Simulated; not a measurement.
# Ag4F3: a closer look at a trial structure

This session takes a relaxed cell of Ag4F3 and sets out to see whether it has a gap, which orbitals make up the states near it and how charge is shared, see how the gap depends on the functional and fit an equation of state.

Program: an electronic-structure code. Level of theory: DFT PBE, scalar-relativistic, plane waves, PAW, unless a step names another level. These are calculated values, not measurements.

## 1. The system as given

It takes space group P-43m (No. 215, cubic). The conventional cell has a = 5.016 Å, b = 5.016 Å, c = 5.016 Å, α = 90.00°, β = 90.00°, γ = 90.00°. Ag (site symmetry 3m) has 3 F at 2.35 Å as nearest neighbours. Around F (site symmetry -42m) lie 4 Ag at 2.35 Å.

Coordinates:

```xyz
7
Lattice="5.0163 0.0000 0.0000 0.0000 5.0163 0.0000 0.0000 0.0000 5.0163" Properties=species:S:1:pos:R:3 pbc="T T T"
Ag    3.5100    3.5100    3.5100
Ag    1.5063    1.5063    3.5100
Ag    1.5063    3.5100    1.5063
Ag    3.5100    1.5063    1.5063
F     0.0000    0.0000    2.5081
F     2.5081    0.0000    0.0000
F     0.0000    2.5081    0.0000
```

It is the end of an earlier relaxation with the same method, from a database cell with other species swapped in; it is a trial structure. At a tolerance of 0.05 Å it has space group P-43m (No. 215); it has 18.03 Å³/atom, an uncorrected energy of -0.77 eV/atom over the elements.

## 2. Bands, states and charges

input.yaml reads:

```yaml
crystal:
  lattice:
    - [5.0162779648, 0.0, 0.0]
    - [0.0, 5.0162779648, 0.0]
    - [0.0, 0.0, 5.0162779648]
  atoms:
    - { symbol: Ag, position: [0.6997143217, 0.6997143217, 0.6997143217] }
    - { symbol: Ag, position: [0.3002856783, 0.3002856783, 0.6997143217] }
    - { symbol: Ag, position: [0.3002856783, 0.6997143217, 0.3002856783] }
    - { symbol: Ag, position: [0.6997143217, 0.3002856783, 0.3002856783] }
    - { symbol: F, position: [0.0, 0.0, 0.5] }
    - { symbol: F, position: [0.5, 0.0, 0.0] }
    - { symbol: F, position: [0.0, 0.5, 0.0] }
basis:
  ecutwfc: 420
kpoints:
  mp_grid: { grid: [8, 8, 8] }
  band_path:
    path:
      - [[0.0, 0.0, 0.0], [0.0, 0.5, 0.0], [0.5, 0.5, 0.0], [0.0, 0.0, 0.0], [0.5, 0.5, 0.5], [0.0, 0.5, 0.0]]
      - [[0.5, 0.5, 0.5], [0.5, 0.5, 0.0]]
    npoints: 14
hamiltonian:
  xc: pbe
scf:
  occupations: { method: gaussian, width: 0.1 }
  n_extra_bands: 17
output:
  forces: true
  stress: true
  eigenvalues: true
  populations: true
  dos: { projected: true, de: 0.02, nscf_kmesh: { grid: [12, 12, 12] } }
  bader: true
  write_density: true
  write_potential: true
  elf: true
  volumetric_format: npy
```

Started as:

```console
$ dft run input.yaml --threads 1 --pin off --max-ram 2048MiB --backend cpu --events-out ev --progress --plain --runs-dir out
```

The log of the run:

```text
Warning: RAYON_NUM_THREADS=1 ignored (pool sized by the plan → 1); use --threads N
scf.n_extra_bands = 17 over 49 filled bands (N_el = 97.0): the run solves 66 bands
Engine: dft, aarch64-unknown-linux-gnu
Pseudopotentials: kind: paw
Pseudopotential: Ag, paw, valence charge 19, recommended cutoff 420 eV (normal), Ag.paw
Pseudopotential: F, paw, valence charge 7, recommended cutoff 420 eV (normal), F.paw
Functional definition: PBE
  parameter kappa = 0.804
  parameter beta = 0.06672455060314922
  exchange = pbe_x(kappa = kappa, mu = beta*pi^2/3)
  correlation = pbe_c(beta = beta)
Crystal: 7 atoms, lattice volume = 126.225 Å³
Basis set: ecut = 420 eV, 2517 PW (Γ), exchange–correlation on 72×72×72 points (8 copies of the dense FFT grid, shifted against one another)
Bands: 66, of which v1, the nominal top of the filled ones, is band 49 counted from 1 (48 counted from 0)
Symmetry: 24 space group operations
Space group: P-43m (ITA 215), of the structure as read, at distance tolerance 5.0e-5 Å
k-points: 35 of 512 (time reversal used)
Non-local potential: Ag, projectors of the file, l = 0: 3, l = 1: 2, l = 2: 2, l = 3: 1
Non-local potential: F, projectors of the file, l = 0: 2, l = 1: 2, l = 2: 1
PAW form: soft (Blöchl's): semilocal exchange-correlation on the pseudo side does not see the compensation charge
PAW one-centre angular grid: Ag, 590 points (default); XC on 64 Gauss nodes
PAW one-centre angular grid: F, 110 points (default); XC on 64 Gauss nodes
Initial density: superposition of atomic densities (neutral atoms: chi_scale 0, normalization atom), corrected by the library's trained network
Initial wavefunctions: pseudopotential atomic-orbital guess
Functional: x = pbe(κ = 0.804, μ = 0.2195149727645171), c = pbe(β = 0.06672455060314922)
SCF iter   1: F=—  HF=-32784.406905 eV  |F-HF|=—  |Δ(HF+E_count)|=         —  Δρ=4.08e-3  dr2=1.29e-2  ethr=1.77e-3  ⟨swp⟩=5.3  Hψ=7832  notcnv=0  defer=193
preconditioner: auto → LDOS  [insulator: Δε(μ)=0.142 eV  Ē_g=14.195 eV  σ=0.100 eV  W_gap=0.60  n_scr=32 (ndim 8)  ℏωp=26.6 eV  f_vac=0.145  D(μ)=1.71/eV (n_scr^D=6)  ε∞_Penn≈4.5  β→1.0]
SCF iter   2: F=—  HF=-32784.412674 eV  |F-HF|=—  |Δ(HF+E_count)|=   5.77e-3  Δρ=3.05e-3  dr2=1.23e-2  ethr=1.33e-5  ⟨swp⟩=2.0  Hψ=4218  notcnv=0  defer=279
SCF iter   3: F=—  HF=-32784.410017 eV  |F-HF|=—  |Δ(HF+E_count)|=   2.66e-3  Δρ=1.17e-3  dr2=1.91e-3  ethr=1.27e-5  ⟨swp⟩=2.7  Hψ=3297  notcnv=0  defer=279
SCF iter   4: F=—  HF=-32784.409611 eV  |F-HF|=—  |Δ(HF+E_count)|=   4.06e-4  Δρ=2.54e-4  dr2=1.30e-4  ethr=1.97e-6  ⟨swp⟩=2.1  Hψ=2876  notcnv=0  defer=279
SCF iter   5: F=—  HF=-32784.409599 eV  |F-HF|=—  |Δ(HF+E_count)|=   1.13e-5  Δρ=1.10e-4  dr2=1.08e-5  ethr=1.34e-7  ⟨swp⟩=2.0  Hψ=2973  notcnv=0  defer=279
SCF iter   6: F=—  HF=-32784.409415 eV  |F-HF|=—  |Δ(HF+E_count)|=   1.84e-4  Δρ=1.81e-5  dr2=2.68e-7  ethr=1.12e-8  ⟨swp⟩=2.0  Hψ=3337  notcnv=0  defer=279
SCF iter   7: F=-32784.409416 eV  HF=-32784.409416 eV  |F-HF|=2.76e-8  |Δ(HF+E_count)|=   3.76e-7  Δρ=4.21e-6  dr2=1.09e-8  ethr=1.03e-10  ⟨swp⟩=14.4  Hψ=16745  notcnv=0
SCF 1 converged in 7 iterations: F = -32784.409416 eV  dr2 = 1.09e-8
NSCF: frozen V_eff on 86 k-points
NSCF: frozen V_eff on 84 k-points
SCF converged after 7 iterations
Free energy (F): -32784.409416 eV
Harris-Foulkes:  -32784.409416 eV  (|F-HF|=2.76e-8)
Internal energy: -32784.400740 eV  (E = F + TS)
E sigma→0 (E₀):  -32784.405078 eV
Entropy (-TS):   -0.008676 eV (-1.239 meV/atom)
Fermi energy:    7.905144 eV
--- Per-component energies (eV) ---
  E_band       = -1523.405484
  E_kinetic    = 2725.059556
  E_local      = -13528.606843  (includes V_loc(G=0)·N_el)
  E_nonlocal   = 552.350313
  E_hartree    = 5909.826835
  E_xc         = -970.760526
  E_vxc        = -1235.054397  (∫ρ·V_xc dr)
  E_paw        = -16217.799307  (= ΣΔE_a)
  E_vpaw       = -1856.817189  (= ΣTr[D̂ρ^β])
  E_aug_tail   = 0.007457  (compensation charges beyond the density's cutoff)
  E_ewald      = -11254.478224
  E_smearing   = -0.008676  (= −TS)
  E_closure    = 0.000000  (closes the sum)
  Σ components = -32784.409416   (vs F -32784.409416, Δ=0.00e0)
--- Forces (eV/Å), atoms counted from 1 ---
  atom   1  Ag    -0.00017624    -0.00017624    -0.00017624
  atom   2  Ag     0.00017624     0.00017624    -0.00017624
  atom   3  Ag     0.00017624    -0.00017624     0.00017624
  atom   4  Ag    -0.00017624     0.00017624     0.00017624
  atom   5  F     -0.00000000     0.00000000     0.00000000
  atom   6  F     -0.00000000    -0.00000000    -0.00000000
  atom   7  F     -0.00000000     0.00000000     0.00000000
  max |Σ_I F_I| component: 4.37e-17 eV/Å
--- Stress (GPa, compression-positive) ---
       -0.004512      -0.000000       0.000000
        0.000000      -0.004512       0.000000
        0.000000       0.000000      -0.004512
  P = ⅓ Tr σ = -0.0045 GPa (-0.045 kbar)
--- Band table (eV; the first three rows and the last of 35) ---
  k-point 0: bands = ["-81.9883", "-81.9802", "-81.9802", "-81.9802", "-45.6074", "-45.5394", "-45.5394", "-45.5394", "-45.4885", "-45.4885", "-45.4691", "-45.4691", "-45.4691", "-45.4561", "-45.4561", "-45.4561", "-14.0800", "-13.9843", "-13.9843", "3.1769", "3.1769", "3.1769", "3.6120", "3.6120", "3.6120", "3.7946", "3.7946", "3.7946", "4.1065", "5.0190", "5.0190", "5.5294", "5.5294", "5.5294", "5.7035", "5.7690", "5.7690", "6.0438", "6.0438", "6.0438", "6.1112", "6.1112", "6.1112", "6.4877", "6.4877", "6.4877", "7.3122", "7.3122", "7.3122", "12.9230", "13.2256", "13.2256", "14.1620", "14.1620", "14.1620", "18.2254", "18.2254", "18.2254", "20.1759", "20.1759", "20.1759", "20.2699", "20.2699", "20.2699", "20.5378", "23.3479"]
  k-point 1: bands = ["-81.9882", "-81.9802", "-81.9802", "-81.9802", "-45.6073", "-45.5394", "-45.5394", "-45.5394", "-45.4883", "-45.4880", "-45.4696", "-45.4693", "-45.4693", "-45.4563", "-45.4559", "-45.4559", "-14.0765", "-13.9873", "-13.9843", "3.1442", "3.1866", "3.1866", "3.5951", "3.5985", "3.5985", "3.7594", "3.8324", "3.8324", "4.1212", "5.0140", "5.0729", "5.4581", "5.4581", "5.5303", "5.7161", "5.7880", "5.8060", "6.0351", "6.0351", "6.0998", "6.1025", "6.1097", "6.1097", "6.5331", "6.5367", "6.5367", "7.2165", "7.3132", "7.3132", "12.1610", "13.1802", "13.3871", "14.1659", "14.1659", "15.2235", "17.8555", "17.8555", "17.9012", "19.9085", "19.9608", "20.0067", "20.0067", "21.0649", "21.0649", "21.1453", "22.9246"]
  k-point 2: bands = ["-81.9882", "-81.9802", "-81.9802", "-81.9802", "-45.6071", "-45.5396", "-45.5396", "-45.5395", "-45.4879", "-45.4868", "-45.4709", "-45.4696", "-45.4696", "-45.4567", "-45.4554", "-45.4554", "-14.0667", "-13.9959", "-13.9843", "3.0619", "3.2081", "3.2081", "3.5566", "3.5756", "3.5756", "3.7035", "3.9265", "3.9265", "4.1510", "5.0131", "5.2095", "5.2851", "5.2851", "5.4959", "5.6487", "5.8472", "5.9231", "6.0282", "6.0282", "6.0796", "6.1027", "6.1027", "6.2517", "6.6348", "6.6348", "6.7522", "6.9714", "7.3147", "7.3147", "10.9750", "13.6064", "13.8048", "14.1763", "14.1763", "16.7152", "17.1108", "17.2653", "17.2653", "19.2695", "19.9784", "20.0477", "20.0477", "21.4145", "22.2357", "22.2357", "22.7374"]
  k-point 34: bands = ["-81.9878", "-81.9803", "-81.9803", "-81.9803", "-45.6070", "-45.5408", "-45.5408", "-45.5408", "-45.4812", "-45.4812", "-45.4746", "-45.4746", "-45.4746", "-45.4541", "-45.4541", "-45.4541", "-14.0139", "-14.0139", "-14.0139", "3.2532", "3.2532", "3.2532", "3.2685", "3.6139", "3.6139", "3.6139", "3.9392", "3.9392", "4.7856", "5.0413", "5.0413", "5.0413", "5.4045", "5.4045", "5.4045", "5.8782", "5.8782", "5.8782", "6.0356", "6.0356", "6.1065", "6.1065", "6.1065", "6.2931", "6.2931", "7.3747", "7.3747", "7.3747", "8.2017", "12.0651", "12.0651", "12.0651", "13.4633", "13.4633", "13.4633", "15.1147", "20.7291", "20.7291", "22.1242", "22.2951", "22.2951", "22.2951", "22.5652", "22.5652", "22.5652", "23.6664"]
--- Löwdin populations: 7 sites ---
  site symbol       q [e]
     0     Ag     18.4133
     1     Ag     18.4133
     2     Ag     18.4133
     3     Ag     18.4133
     4      F      7.6501
     5      F      7.6501
     6      F      7.6501
  spilling = 0.004089 (of n_electrons = 97.000000)
--- Bader charges: 7 sites ---
  site symbol  charge [e]  shift [e]
     0     Ag      0.5297     0.0011
     1     Ag      0.5297     0.0011
     2     Ag      0.5296     0.0011
     3     Ag      0.5296     0.0011
     4      F     -0.7062     0.0015
     5      F     -0.7062     0.0015
     6      F     -0.7062     0.0015
  estimated error of the sums over rays = 2.8e-4 e
```

Wall time 5.3 min (1 thread of Arm Neoverse N1, shared host); peak memory 0.71 GiB.

Per atom:

```tsv
atom	Löwdin electrons	Bader charge (e)	Bader volume (Å³)
Ag1	18.41	+0.53	20.5
Ag2	18.41	+0.53	20.5
Ag3	18.41	+0.53	20.5
Ag4	18.41	+0.53	20.5
F5	7.65	-0.71	14.6
F6	7.65	-0.71	14.6
F7	7.65	-0.71	14.6
```

The Löwdin counts miss 0.40 of the 97 electrons, which the atomic orbitals do not span, so they are no charges.

bands.tsv at the labelled points (eV, zero at the Fermi level; the bands nearest the Fermi level):

```
point  band 45  band 46  band 47  band 48  band 49  band 50  band 51  band 52
    Γ    -1.42    -1.42    -0.59    -0.59    -0.59     5.02     5.32     5.32
    X    -1.16    -1.16    -0.59    -0.59    -0.39     1.61     6.29     6.29
    M    -1.17    -1.07    -1.07    -0.73     0.54     3.03     3.03     5.12
    Γ    -1.42    -1.42    -0.59    -0.59    -0.59     5.02     5.32     5.32
    R    -1.61    -0.53    -0.53    -0.53     0.30     4.16     4.16     4.16
    X    -1.16    -1.16    -0.59    -0.59    -0.39     1.61     6.29     6.29
    R    -1.61    -0.53    -0.53    -0.53     0.30     4.16     4.16     4.16
    M    -1.17    -1.07    -1.07    -0.73     0.54     3.03     3.03     5.12
```

States per cell in windows of 1 eV, from dos.tsv and pdos.tsv (zero at the Fermi level):

| from | to | total | Ag 5s | Ag 4d | F 2p |
| --- | --- | --- | --- | --- | --- |
| -5 | -4 | 15.01 | 0.85 | 4.21 | 9.87 |
| -4 | -3 | 4.97 | 0.17 | 2.53 | 2.22 |
| -3 | -2 | 15.18 | 0.24 | 13.32 | 1.44 |
| -2 | -1 | 18.00 | 0.32 | 15.38 | 2.15 |
| -1 | 0 | 5.83 | 0.40 | 3.97 | 1.37 |
| 0 | 1 | 1.00 | 0.55 | 0.18 | 0.20 |
| 1 | 2 | 0.09 | 0.07 | 0.01 | 0.00 |
| 2 | 3 | 1.03 | 0.75 | 0.06 | 0.08 |
| 3 | 4 | 1.85 | 1.23 | 0.10 | 0.14 |
| 4 | 5 | 1.40 | 0.78 | 0.05 | 0.09 |
| 5 | 6 | 1.83 | 0.90 | 0.04 | 0.09 |

Below -5 eV lie 38 or so more states.

Density in a lattice plane of the grid's cell (edges 5.02 and 5.02 Å, at 0.000 of the third edge), which holds F.

Ten even steps from '0' (0.00 e/Å³) to '9' (13.98 e/Å³):
```
000000000125752100000000
000000000012221000000000
000000000000000000000000
000000000000000000000000
000000000000000000000000
000000000000000000000000
000000000000000000000000
221000000000000000000012
752100000000000000000125
973100000000000000000137
752100000000000000000125
221000000000000000000012
000000000000000000000000
000000000000000000000000
000000000000000000000000
000000000000000000000000
000000000000000000000000
000000000012221000000000
000000000125752100000000
000000000148984100000000
```
Columns run along the first of these edges and rows up along the second, over one cell in 24 and 20 even steps from the bottom left corner. Atoms in the plane (fractional): F at (0.00, 0.50), F at (0.50, 0.00).

ELF in the same plane.

Values, 12 rows by 12 columns:
```
0.00 0.01 0.02 0.11 0.55 0.80 0.76 0.80 0.55 0.11 0.02 0.01
0.02 0.02 0.02 0.04 0.15 0.47 0.62 0.47 0.15 0.04 0.02 0.02
0.21 0.11 0.04 0.04 0.05 0.07 0.11 0.07 0.05 0.04 0.04 0.11
0.70 0.55 0.15 0.05 0.06 0.05 0.05 0.05 0.06 0.05 0.15 0.55
0.78 0.80 0.47 0.07 0.05 0.06 0.06 0.06 0.05 0.07 0.47 0.80
0.42 0.76 0.62 0.11 0.05 0.06 0.08 0.06 0.05 0.11 0.62 0.76
0.78 0.80 0.47 0.07 0.05 0.06 0.06 0.06 0.05 0.07 0.47 0.80
0.70 0.55 0.15 0.05 0.06 0.05 0.05 0.05 0.06 0.05 0.15 0.55
0.21 0.11 0.04 0.04 0.05 0.07 0.11 0.07 0.05 0.04 0.04 0.11
0.02 0.02 0.02 0.04 0.15 0.47 0.62 0.47 0.15 0.04 0.02 0.02
0.00 0.01 0.02 0.11 0.55 0.80 0.76 0.80 0.55 0.11 0.02 0.01
0.00 0.00 0.02 0.21 0.70 0.78 0.42 0.78 0.70 0.21 0.02 0.00
```
Columns run along the first of these edges and rows up along the second, over one cell in 12 and 12 even steps from the bottom left corner. Atoms in the plane (fractional): F at (0.00, 0.50), F at (0.50, 0.00).

Both are smooth fields of the valence electrons: close to the nuclei they are not physical.

Outside the cores ELF peaks at 0.82 in the shell around F, 0.6 Å from F.

[end of part 1 of 3]
